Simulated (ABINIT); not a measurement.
# TaTiCN (R3m) in ABINIT: band structure with TB-mBJ

Aim: the band structure of TaTiCN with TB-mBJ.

Everything below comes from runs of ABINIT 10.8.3 (patched build). Logs are shortened: lines on timing, memory, paths and dates and some standing lists are left out, and cuts for length are marked. The log counts tension as positive stress, the text compression.

### 1 The crystal as given

Symmetry: R3m, No. 160, trigonal system. The conventional cell has a = 3.093 Å, b = 3.093 Å, c = 15.254 Å, α = 90.00°, β = 90.00°, γ = 120.00°. Ta (site symmetry 3m) has 3 C at 2.18 Å and 3 N at 2.23 Å as nearest neighbours. Ti (site symmetry 3m) has 3 C at 2.14 Å and 3 N at 2.23 Å as nearest neighbours. N (site symmetry 3m) is surrounded by 3 Ti at 2.23 Å and 3 Ta at 2.23 Å. Around C (site symmetry 3m) lie 3 Ti at 2.14 Å and 3 Ta at 2.18 Å.

The cell comes from a database or a generator and needn't be the stable form of this composition.

### 2 Band structure, TB-mBJ

Input file run.abi:

```
# Datasets: ground state, then fixed potential
ndtset 2

# Pseudopotentials
pp_dirpath "./"
pseudos "Ta.LDA_PW-JTH.xml, Ti.LDA_PW-JTH.xml, N.LDA_PW-JTH.xml, C.LDA_PW-JTH.xml"

# Structure
acell 3*1.0
rprim
     2.9226223234     1.6873767851     9.6088159765
    -2.9226223234     1.6873767851     9.6088159765
     0.0000000000    -3.3747535703     9.6088159765
ntypat 4
znucl 73 22 7 6
natom 4
typat 1 2 3 4
xred
     0.7469410000     0.7469410000     0.7469410000
     0.2543920000     0.2543920000     0.2543920000
     0.5007100000     0.5007100000     0.5007100000
     0.9979560000     0.9979560000     0.9979560000

# Plane-wave basis
ecut 31.0
pawecutdg 53.0

# Exchange and correlation
ixc -208012
usekden 1
pawxcdev 0

# Bands and occupations
occopt 3
tsmear 0.00183747

# SCF cycle
nstep 100
diemix 0.3
optforces 0
optstress 0

# Output
iomode 3
prtwf 0
prteig 0
prtebands 0
prtden1 1
prtkden1 1
prtvha1 1
prtvclmb1 1
prtpot1 1

# Dataset 1
kptopt1 1
ngkpt1 7 7 7
nshiftk1 1
shiftk1 0.0 0.0 0.0
nband1 21
tolvrs1 1.0e-7

# Dataset 2: bands along G-L-B1
iscf2 -2
getden2 1
getkden2 1
nband2 27
nbdbuf2 4
tolwfr2 1.0e-11
kptopt2 -2
ndivsm2 8
prteig2 1
kptbounds2
     0.0000000000     0.0000000000     0.0000000000
     0.5000000000     0.0000000000     0.0000000000
     0.5000000000     0.1872252473    -0.1872252473
```

Potentials or basis: JTH PAW LDA v2.0.

Launch:

```console
mpirun --bind-to none -np 4 abinit run.abi > log 2>&1
```

run.abo:

```text
.Version 10.8.3 of ABINIT
 DATASET    1 : space group R3 m (#160); Bravais hR (rhombohedral)
================================================================================
 Values of the parameters that define the memory need for DATASET  1.
     intxc =       0    ionmov =       0      iscf =       7    lmnmax =      18
     lnmax =       6     mgfft =      54  mpssoang =       3    mqgrid =    3001
     natom =       4  nloc_mem =       2    nspden =       1   nspinor =       1
    nsppol =       1      nsym =       6    n1xccc =       1    ntypat =       4
    occopt =       3   xclevel =       2
       mpw =        2361          nfft =      157464          nkpt =          44
Pmy_natom=         1
 PAW method is used; the additional fine FFT grid is defined by:
   mgfftf=        72    nfftf =    373248
================================================================================
================================================================================

 DATASET    2 : space group R3 m (#160); Bravais hR (rhombohedral)
================================================================================
 Values of the parameters that define the memory need for DATASET  2.
     intxc =       0    ionmov =       0      iscf =      -2    lmnmax =      18
     lnmax =       6     mgfft =      54  mpssoang =       3    mqgrid =    3001
     natom =       4  nloc_mem =       2    nspden =       1   nspinor =       1
    nsppol =       1      nsym =       6    n1xccc =       1    ntypat =       4
    occopt =       3   xclevel =       2
       mpw =        2383          nfft =      157464          nkpt =          22
Pmy_natom=         1
 PAW method is used; the additional fine FFT grid is defined by:
   mgfftf=        72    nfftf =    373248
================================================================================
================================================================================

--------------------------------------------------------------------------------
------------- Echo of variables that govern the present computation ------------
--------------------------------------------------------------------------------
 -outvars: echo values of preprocessed input variables --------
            acell      1.0000000000E+00  1.0000000000E+00  1.0000000000E+00 Bohr
              amu      1.80947900E+02  4.78800000E+01  1.40067400E+01
                       1.20110000E+01
           diemix      3.00000000E-01
             ecut      3.10000000E+01 Hartree
           getden1          0
           getden2          1
          getkden1          0
          getkden2          1
             iscf1          7
             iscf2         -2
              ixc     -208012
           jdtset        1    2
           kptopt1          1
           kptopt2         -2
         kptrlatt        7    0    0      0    7    0      0    0    7
          kptrlen1     4.09167125E+01
          kptrlen2     3.00000000E+01
            natom           4
            nband1         21
            nband2         27
           nbdbuf1          0
           nbdbuf2          4
           ndtset           2
           ndivsm1          0
           ndivsm2          8
            ngfft          54      54      54
          ngfftdg          72      72      72
             nkpt1         44
             nkpt2         22
            nstep         100
             nsym           6
           ntypat           4
           occopt           3
        optforces           0
        optstress           0
        pawecutdg      5.30000000E+01 Hartree
         pawxcdev           0
        prtebands           0
           prteig1          0
           prteig2          1
          prtkden           1
           prtpot1          1
           prtpot2          0
         prtvclmb1          1
         prtvclmb2          0
           prtvha1          1
           prtvha2          0
            prtwf           0
            rprim      2.9226223234E+00  1.6873767851E+00  9.6088159765E+00
                      -2.9226223234E+00  1.6873767851E+00  9.6088159765E+00
                       0.0000000000E+00 -3.3747535703E+00  9.6088159765E+00
           shiftk1     0.00000000E+00  0.00000000E+00  0.00000000E+00
           shiftk2     5.00000000E-01  5.00000000E-01  5.00000000E-01
          spgroup         160
[... 285 lines left out ...]

================================================================================
 Non-SCF case, kpt    1 (  0.00000  0.00000  0.00000), residuals and eigenvalues=
  6.78E-12  9.48E-12  4.22E-12  4.31E-12  8.08E-12  2.42E-12  7.47E-12  5.42E-12
  5.17E-12  7.45E-12  3.67E-12  3.95E-12  5.25E-12  6.37E-12  2.67E-12  3.64E-12
  6.25E-12  6.66E-12  6.13E-12  4.19E-12  4.34E-12  8.56E-12  4.79E-12  4.11E-12
  1.02E-07  3.89E-04  6.30E-11
 -2.2276E+00 -1.8604E+00 -1.0079E+00 -9.9213E-01 -9.9213E-01 -9.6759E-01
 -9.6162E-01 -9.6162E-01 -3.3946E-01 -1.6013E-01 -6.6508E-03  8.9260E-02
  8.9260E-02  2.3249E-01  2.3914E-01  2.3914E-01  2.7130E-01  2.7130E-01
  2.7213E-01  3.1826E-01  3.1826E-01  3.7979E-01  3.7979E-01  4.1874E-01
  4.8371E-01  5.6358E-01  5.8474E-01
 Non-SCF case, kpt    2 (  0.03846  0.00000  0.00000), residuals and eigenvalues=
[... 195 lines left out ...]
 -9.6886E-01 -9.6786E-01 -2.9871E-01 -1.3817E-01  5.1812E-02  5.4124E-02
  9.2984E-02  1.0012E-01  1.2481E-01  1.3937E-01  3.2465E-01  3.3063E-01
  3.5020E-01  3.8152E-01  3.9900E-01  4.0615E-01  4.3261E-01  4.5791E-01
  5.3276E-01  5.7105E-01  6.8560E-01
 Non-SCF case, kpt   22 (  0.50000  0.18723 -0.18723), residuals and eigenvalues=
  7.51E-12  3.62E-12  6.81E-12  2.49E-12  6.95E-12  8.41E-12  1.77E-12  1.78E-12
  6.32E-12  3.52E-12  7.64E-12  7.28E-12  6.91E-12  2.80E-12  2.05E-12  6.21E-12
  6.81E-12  8.45E-12  5.65E-12  5.35E-12  8.82E-12  9.78E-12  5.19E-12  8.35E-12
  2.21E-09  3.60E-08  1.35E-04
 -2.2259E+00 -1.8588E+00 -1.0109E+00 -1.0075E+00 -9.9988E-01 -9.6967E-01
 -9.6880E-01 -9.6781E-01 -2.9901E-01 -1.3878E-01  4.9671E-02  5.6417E-02
  9.1447E-02  1.0195E-01  1.2519E-01  1.4252E-01  3.1329E-01  3.1763E-01
  3.5815E-01  3.9432E-01  3.9679E-01  4.0606E-01  4.3928E-01  4.6202E-01
  5.3339E-01  5.6899E-01  6.7828E-01

Result for kinetic energy density :

--------------------------------------------------------------------------------
 Total kinetic energy density [Ha/Bohr^3]
)     Maximum=    2.2871E+00  at reduced coord.    0.5000    0.5000    0.5000
)     Minimum=    7.7582E-03  at reduced coord.    0.8750    0.8750    0.8750
   Integrated=    2.2989E+01
--------------------------------------------------------------------------------

--- !ResultsGS
iteration_state: {dtset: 2, }
comment   : Summary of ground state results
lattice_vectors:
- [  2.9226223,   1.6873768,   9.6088160, ]
- [ -2.9226223,   1.6873768,   9.6088160, ]
- [  0.0000000,  -3.3747536,   9.6088160, ]
lattice_lengths: [  10.18422,   10.18422,   10.18422, ]
lattice_angles: [ 33.354,  33.354,  33.354, ] # degrees, (23, 13, 12)
lattice_volume:   2.8431901E+02
convergence: {deltae:  0.000E+00, res2:  0.000E+00, residm:  9.997E-12, diffor:  0.000E+00, }
etotal    :  -1.11041996E+02
entropy   :   0.00000000E+00
fermie    :   2.98671737E-01
cartesian_stress_tensor: null
pressure_GPa: null
xred      :
- [  7.4694E-01,   7.4694E-01,   7.4694E-01, Ta]
- [  2.5439E-01,   2.5439E-01,   2.5439E-01, Ti]
- [  5.0071E-01,   5.0071E-01,   5.0071E-01,  N]
- [  9.9796E-01,   9.9796E-01,   9.9796E-01,  C]
cartesian_forces: null
force_length_stats: {min: null, max: null, mean: null, }
...

 Integrated electronic density in atomic spheres:
 ------------------------------------------------
 Atom  Sphere_radius  Integrated_density
    1        2.41973         10.61305986
    2        2.30803         10.31398982
    3        1.20497          2.53842700
    4        1.50737          2.50490368

================================================================================

 ----iterations are completed or convergence reached----

 Mean square residual over all n,k,spin=   57.366E-13; max=  99.965E-13
 reduced coordinates (array xred) for    4 atoms
       0.746941000000      0.746941000000      0.746941000000
       0.254392000000      0.254392000000      0.254392000000
       0.500710000000      0.500710000000      0.500710000000
       0.997956000000      0.997956000000      0.997956000000

 cartesian coordinates (angstrom) at end:
    1     -0.00000000000000    -0.00000000003953    11.39406157734382
    2      0.00000000000000    -0.00000000001346     3.88057170885472
    3     -0.00000000000000    -0.00000000002650     7.63798020511905
    4      0.00000000000000    -0.00000000005281    15.22311951744480
 length scales=  1.000000000000  1.000000000000  1.000000000000 bohr
              =  0.529177210544  0.529177210544  0.529177210544 angstroms
 Eigenvalues (hartree) for nkpt=  22  k points:
 kpt#   1, nband= 27, wtk=  1.00000, kpt=  0.0000  0.0000  0.0000 (reduced coord)
  -2.22758   -1.86038   -1.00794   -0.99213   -0.99213   -0.96759   -0.96162   -0.96162
  -0.33946   -0.16013   -0.00665    0.08926    0.08926    0.23249    0.23914    0.23914
   0.27130    0.27130    0.27213    0.31826    0.31826    0.37979    0.37979    0.41874
   0.48371    0.56358    0.58474
 kpt#   2, nband= 27, wtk=  1.00000, kpt=  0.0385  0.0000  0.0000 (reduced coord)
  -2.22756   -1.86036   -1.00783   -0.99250   -0.99221   -0.96760   -0.96180   -0.96166
  -0.33873   -0.16047   -0.00520    0.08970    0.08982    0.22587    0.23049    0.23379
   0.27126    0.27635    0.27724    0.32019    0.32678    0.37802    0.37967    0.41836
   0.48784    0.56424    0.58417
 kpt#   3, nband= 27, wtk=  1.00000, kpt=  0.0769  0.0000  0.0000 (reduced coord)
  -2.22749   -1.86030   -1.00750   -0.99359   -0.99244   -0.96763   -0.96232   -0.96177
  -0.33661   -0.16136   -0.00100    0.09090    0.09145    0.20512    0.21859    0.22298
   0.27000    0.28628    0.28810    0.32588    0.34434    0.37410    0.37951    0.41752
   0.49903    0.56306    0.58283
 kpt#   4, nband= 27, wtk=  1.00000, kpt=  0.1154  0.0000  0.0000 (reduced coord)
  -2.22739   -1.86020   -1.00698   -0.99531   -0.99282   -0.96768   -0.96314   -0.96196
[... 79 lines left out ...]
  -2.22589   -1.85882   -1.01096   -1.00718   -0.99968   -0.97064   -0.96812   -0.96795
  -0.29887   -0.13827    0.04762    0.05856    0.09252    0.10083    0.12614    0.13667
   0.33200    0.34050    0.34519    0.36913    0.40354    0.40742    0.42488    0.45583
   0.53014    0.57245    0.69585
 kpt#  21, nband= 27, wtk=  1.00000, kpt=  0.5000  0.1638 -0.1638 (reduced coord)
  -2.22588   -1.85881   -1.00929   -1.00922   -0.99975   -0.96985   -0.96886   -0.96786
  -0.29871   -0.13817    0.05181    0.05412    0.09298    0.10012    0.12481    0.13937
   0.32465    0.33063    0.35020    0.38152    0.39900    0.40615    0.43261    0.45791
   0.53276    0.57105    0.68560
 kpt#  22, nband= 27, wtk=  1.00000, kpt=  0.5000  0.1872 -0.1872 (reduced coord)
  -2.22589   -1.85882   -1.01088   -1.00751   -0.99988   -0.96967   -0.96880   -0.96781
  -0.29901   -0.13878    0.04967    0.05642    0.09145    0.10195    0.12519    0.14252
   0.31329    0.31763    0.35815    0.39432    0.39679    0.40606    0.43928    0.46202
   0.53339    0.56899    0.67828

== END DATASET(S) ==============================================================
================================================================================

 -outvars: echo values of variables after computation  --------
            acell      1.0000000000E+00  1.0000000000E+00  1.0000000000E+00 Bohr
           etotal1    -1.1104199612E+02
            fcart1     9.9999999999E+99  9.9999999999E+99  9.9999999999E+99
                       9.9999999999E+99  9.9999999999E+99  9.9999999999E+99
                       9.9999999999E+99  9.9999999999E+99  9.9999999999E+99
                       9.9999999999E+99  9.9999999999E+99  9.9999999999E+99
            rprim      2.9226223234E+00  1.6873767851E+00  9.6088159765E+00
                      -2.9226223234E+00  1.6873767851E+00  9.6088159765E+00
                       0.0000000000E+00 -3.3747535703E+00  9.6088159765E+00
           strten1     9.9999999999E+99  9.9999999999E+99  9.9999999999E+99
                       9.9999999999E+99  9.9999999999E+99  9.9999999999E+99
           xangst     -1.6074928809E-17 -3.9526547572E-11  1.1394061577E+01
                       6.2321248659E-17 -1.3461812494E-11  3.8805717089E+00
                      -3.1797534832E-17 -2.6496552116E-11  7.6379802051E+00
                       8.6519402406E-17 -5.2809722920E-11  1.5223119517E+01
             xred      7.4694100000E-01  7.4694100000E-01  7.4694100000E-01
                       2.5439200000E-01  2.5439200000E-01  2.5439200000E-01
                       5.0071000000E-01  5.0071000000E-01  5.0071000000E-01
                       9.9795600000E-01  9.9795600000E-01  9.9795600000E-01
 Calculation completed.
```

Wall time 6.9 min (4 MPI ranks of Intel Xeon 6975P-C (Granite Rapids), shared host); peak memory 1.1 GiB.

What came out:

```
Band gap on the k mesh                                : none (metal or under the smearing width)
Valence electrons inside the program's atomic spheres : Ta 10.61; Ti 10.31; N 2.54; C 2.50
```

Levels at the corners of the path, in eV from the Fermi level:
```
point  band 14  band 15  band 16  band 17  band 18  band 19  band 20  band 21
    Γ    -1.80    -1.62    -1.62    -0.74    -0.74    -0.72     0.53     0.53
    L    -5.11    -4.51    -3.83    -1.09     0.42     1.86     2.28     3.54
   B1    -5.35    -4.72    -4.25     0.40     0.52     1.62     2.60     2.67
```

Caveat: the constant c of TB-mBJ comes from the pseudo density here, which moves gaps by up to 0.3 eV between sets of potentials; the PAW data sets were made with another functional, which shifts forces and pressure a little; spin-orbit coupling is left out, which moves the levels of the heavy elements.
